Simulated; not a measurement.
# C2H8AlCl2N: one molecule under many settings, part 2 of 2

Gaussian basis; the settings change from run to run.

### 8 PBE-QIDH/aug-cc-pVTZ

This run has atoms shaken by 0.15 Å, a grid of angular degree 47, finite nuclei, the search for lower states set to light.

The input, in.yaml:

```yaml
crystal:
  periodic: [false, false, false]
  atoms:
    - {symbol: C, position_ang: [-1.471301, 0.017361, -1.394460]}
    - {symbol: N, position_ang: [0.004458, 0.807810, -1.081754]}
    - {symbol: Al, position_ang: [0.775607, 0.798415, 0.974699]}
    - {symbol: C, position_ang: [1.078109, -1.427746, 1.133627]}
    - {symbol: Cl, position_ang: [2.378556, 1.913175, 0.950731]}
    - {symbol: Cl, position_ang: [-1.193727, 1.527965, 1.963530]}
    - {symbol: H, position_ang: [-2.175115, 0.206819, -0.705812]}
    - {symbol: H, position_ang: [-1.733462, 0.560175, -1.731847]}
    - {symbol: H, position_ang: [-1.034494, -1.018444, -1.304597]}
    - {symbol: H, position_ang: [-0.495794, 1.805272, -0.861617]}
    - {symbol: H, position_ang: [0.643728, 0.560734, -1.610201]}
    - {symbol: H, position_ang: [0.210275, -1.823544, 0.862111]}
    - {symbol: H, position_ang: [1.393611, -1.301378, 1.948162]}
    - {symbol: H, position_ang: [1.435106, -1.959295, 0.114296]}
basis:
  gaussian: {orbitals: aug-cc-pVTZ, final_grid: {core_spheres: 20, valence_spheres: 16, degree: 47}, nuclear_model: gaussian}
hamiltonian: {xc: {name: PBE-QIDH}}
scf: {lower_state_search: light}
output: {forces: true}
```

Started as:

```
$ dft run in.yaml --threads 4 --pin off --events-out ev --progress --plain --max-ram 11315MiB
```

The program printed (excerpt; [...] marks lines left out):

```text
Functional definition: PBE-QIDH
  name "PBE-QIDH"
  cite "Brémond, Sancho-García, Pérez-Jiménez & Adamo, J. Chem. Phys. 141, 031101 (2014) doi:10.1063/1.4890314"
  cite "Perdew, Burke & Ernzerhof, Phys. Rev. Lett. 77, 3865 (1996) doi:10.1103/PhysRevLett.77.3865"
[...]
2650 factors; integrals over basis functions are off by at most 7.4e-4 eV
[...]
mean field -35297.45362734 eV, -1297.1574953314 hartree, gradient 1.7e-6 eV, S^2 0.000000; 0 other end points of the search recorded, 0 dependent functions left out
18 core orbitals not correlated: weight in the atoms' cores, before any rotation towards them, 1.000 or more for the frozen orbitals, at most 0.000 for the correlated occupied ones
reference -35297.45365121 eV, -1297.1574962086 hartree; 19, 19 occupied and 435, 435 virtual orbitals, 2650 factors
second order -32.91514455 eV of doubles, -0.00000000 eV of singles
[...]
Atom 4 at     2.378556     1.913175     0.950731 Å, force     2.637548     2.166173     0.044341 eV/Å
Atom 5 at    -1.193727     1.527965     1.963530 Å, force     1.569861    -0.386665    -0.832871 eV/Å
Atom 6 at    -2.175115     0.206819    -0.705812 Å, force    -1.477707    -0.415637     4.981202 eV/Å
Atom 7 at    -1.733462     0.560175    -1.731847 Å, force   -18.198738    36.450918   -29.560152 eV/Å
Atom 8 at    -1.034494    -1.018444    -1.304597 Å, force    -1.861450     1.192875    -1.845837 eV/Å
Atom 9 at    -0.495794     1.805272    -0.861617 Å, force     2.996886    -2.673916    -1.918811 eV/Å
Atom 10 at     0.643728     0.560734    -1.610201 Å, force     7.314571    -1.808184    -7.225077 eV/Å
Atom 11 at     0.210275    -1.823544     0.862111 Å, force    -4.786929    -1.350568     1.062560 eV/Å
Atom 12 at     1.393611    -1.301378     1.948162 Å, force     5.195223    -0.314385    11.816260 eV/Å
Atom 13 at     1.435106    -1.959295     0.114296 Å, force     1.532210     1.655414     2.774290 eV/Å
Dipole moment:    -0.309458    -0.113537    -1.047670 e Å
```

Run time: 2.2 min. Hardware: 4 threads of Arm Neoverse V2, shared host; peak memory 3.4 GiB.

Largest force 51.242 eV/Å, dipole 5.28 D.

### 9 B3LYP5/def2-mTZVP

Set apart from the defaults: the search for lower states set to off.

The input, in.yaml:

```yaml
crystal:
  periodic: [false, false, false]
  atoms:
    - {symbol: C, position_ang: [-1.302983, 0.027678, -1.250523]}
    - {symbol: N, position_ang: [-0.130317, 0.841748, -0.886220]}
    - {symbol: Al, position_ang: [0.604344, 0.538791, 0.965046]}
    - {symbol: C, position_ang: [0.960100, -1.364855, 1.151791]}
    - {symbol: Cl, position_ang: [2.287447, 1.849577, 0.809521]}
    - {symbol: Cl, position_ang: [-1.027035, 1.353645, 2.084848]}
    - {symbol: H, position_ang: [-2.086786, 0.202253, -0.514575]}
    - {symbol: H, position_ang: [-1.674358, 0.275052, -2.246111]}
    - {symbol: H, position_ang: [-1.026277, -1.025257, -1.219342]}
    - {symbol: H, position_ang: [-0.364977, 1.831050, -0.921325]}
    - {symbol: H, position_ang: [0.623490, 0.710398, -1.555517]}
    - {symbol: H, position_ang: [0.044755, -1.963943, 1.135089]}
    - {symbol: H, position_ang: [1.452987, -1.565428, 2.107648]}
    - {symbol: H, position_ang: [1.626810, -1.740011, 0.368670]}
basis:
  gaussian: {orbitals: def2-mTZVP}
hamiltonian: {xc: {name: B3LYP5}}
scf: {lower_state_search: off}
```

Launched as before.

The program printed (excerpt; [...] marks lines left out):

```text
Functional definition: B3LYP5
  name "B3LYP5"
  cite "Stephens, Devlin, Chabalowski & Frisch, J. Phys. Chem. 98, 11623 (1994) doi:10.1021/j100096a001"
  cite "Becke, Phys. Rev. A 38, 3098 (1988) doi:10.1103/PhysRevA.38.3098"
  cite "Lee, Yang & Parr, Phys. Rev. B 37, 785 (1988) doi:10.1103/PhysRevB.37.785"
  cite "Vosko, Wilk & Nusair, Can. J. Phys. 58, 1200 (1980) doi:10.1139/p80-159"
[...]
1564 factors; their error is unknown
[...]
mean field -35337.83041084 eV, -1298.6413147567 hartree, gradient 6.0e-6 eV, S^2 0.000000; 0 other end points of the search recorded, 0 dependent functions left out
reference -35337.83073157 eV, -1298.6413265434 hartree; 37, 37 occupied and 110, 110 virtual orbitals, 1564 factors
Total energy: -35337.83073157 eV, -1298.6413265434 hartree
Checks for a lower state left out: stability, starts, cluster_reference, orbital_swaps, neighbouring_geometries, increment
```

It took 1.4 s on 4 threads of Arm Neoverse V2, shared host; peak memory 0.36 GiB.

### 10 r2SCANh/def2-TZVPD

This run has D3(BJ) with three-body dispersion, high accuracy.

in.yaml: that of step 9 with these lines changed.

```diff
@@ -18,4 +18,5 @@
 basis:
-  gaussian: {orbitals: def2-mTZVP}
-hamiltonian: {xc: {name: B3LYP5}}
-scf: {lower_state_search: off}
+  gaussian: {orbitals: def2-TZVPD}
+hamiltonian: {xc: {name: r2SCANh}, dispersion: d3bjatm}
+accuracy: high
+output: {forces: true}
```

Same command.

The program printed (excerpt; [...] marks lines left out):

```text
Functional definition: r2SCANh
  name "r2SCANh"
  cite "Bursch, Neugebauer, Ehlert & Grimme, J. Chem. Phys. 156, 134105 (2022) doi:10.1063/5.0086040"
  cite "Furness, Kaplan, Ning, Perdew & Sun, J. Phys. Chem. Lett. 11, 8208 (2020) doi:10.1021/acs.jpclett.0c02405"
  cite "Furness, Kaplan, Ning, Perdew & Sun, J. Phys. Chem. Lett. 11, 9248 (2020) doi:10.1021/acs.jpclett.0c03077"
  parent r2scan
[...]
5213 factors; integrals over basis functions are off by at most 4.0e-9 eV
[...]
mean field -35340.04845805 eV, -1298.7228264883 hartree, gradient 6.9e-8 eV, S^2 0.000000; 0 other end points of the search recorded, 0 dependent functions left out
[...]
reference -35340.04845971 eV, -1298.7228265490 hartree; 37, 37 occupied and 281, 281 virtual orbitals, 5213 factors
Total energy: -35340.17060449 eV, -1298.7273152868 hartree
[...]
Atom 4 at     2.287447     1.849577     0.809521 Å, force     0.003820    -0.002931     0.005062 eV/Å
Atom 5 at    -1.027035     1.353645     2.084848 Å, force     0.006209    -0.003428     0.003740 eV/Å
Atom 6 at    -2.086786     0.202253    -0.514575 Å, force     0.050022    -0.005935    -0.042040 eV/Å
Atom 7 at    -1.674358     0.275052    -2.246111 Å, force     0.021853    -0.012067     0.056992 eV/Å
Atom 8 at    -1.026277    -1.025257    -1.219342 Å, force    -0.002552     0.064616    -0.000279 eV/Å
Atom 9 at    -0.364977     1.831050    -0.921325 Å, force     0.006462    -0.018923    -0.014103 eV/Å
Atom 10 at     0.623490     0.710398    -1.555517 Å, force    -0.022732     0.010160     0.004018 eV/Å
Atom 11 at     0.044755    -1.963943     1.135089 Å, force     0.054086     0.016161     0.003920 eV/Å
Atom 12 at     1.452987    -1.565428     2.107648 Å, force    -0.022823    -0.005720    -0.049488 eV/Å
Atom 13 at     1.626810    -1.740011     0.368670 Å, force    -0.033442     0.004495     0.041973 eV/Å
Dipole moment:    -0.449205    -0.326186    -1.161373 e Å
```

Wall time 63 s (4 threads of Arm Neoverse V2, shared host); peak memory 3.6 GiB.

Largest force 0.214 eV/Å, dipole 6.18 D.

### 11 All runs side by side

```csv
level,charge,multiplicity,geometry,functions,energy (eV),time
HF/6-31++G**,0,1,relaxed,174,-35264.084,8.5 s
BLYP/def2-mTZVP,0,1,scaled,147,-35341.124,1.2 s
wPBEh/cc-pVDZ,0,3,shaken,136,-35318.870,14 s
PBE0/cc-pVTZ-DK,0,1,relaxed,304,-35420.088,3.9 s
wB97X-V/def2-mTZVP,0,1,scaled,147,-35417.818,4.1 s
HF/def2-TZVP,0,3,relaxed,252,-35260.033,2 min
PBE-QIDH/aug-cc-pVTZ,0,1,shaken,472,-35308.425,2.2 min
B3LYP5/def2-mTZVP,0,1,relaxed,147,-35337.831,1.4 s
r2SCANh/def2-TZVPD,0,1,relaxed,318,-35340.171,63 s
```

### 12 Summary of results

This closing draws on all 2 parts.

| quantity | value |
| --- | --- |
| runs | 9 |
| quickest | BLYP/def2-mTZVP, 1.2 s |
| slowest | PBE-QIDH/aug-cc-pVTZ, 2.2 min |
| spread of total energies, same state and geometry | 156.0 eV |
| dipole, same state and geometry | 6.18 to 6.77 D |

In words: Run time spans a factor of 110, from BLYP/def2-mTZVP to PBE-QIDH/aug-cc-pVTZ. The jobs differ in tasks and options as well as level. The totals spread over 156 eV; they can't be compared across methods or bases. Some of these runs are scalar-relativistic and others not, which shifts the totals of all-electron atoms past neon by several eV an atom and more; core potentials, where a basis has them, take the core out of the total altogether. At the PBE0-D4/def2-TZVP geometry and in the same state, the sound runs without point charges leave forces up to 0.72 eV/Å (HF/6-31++G**), against 51.2 eV/Å where the atoms were moved.
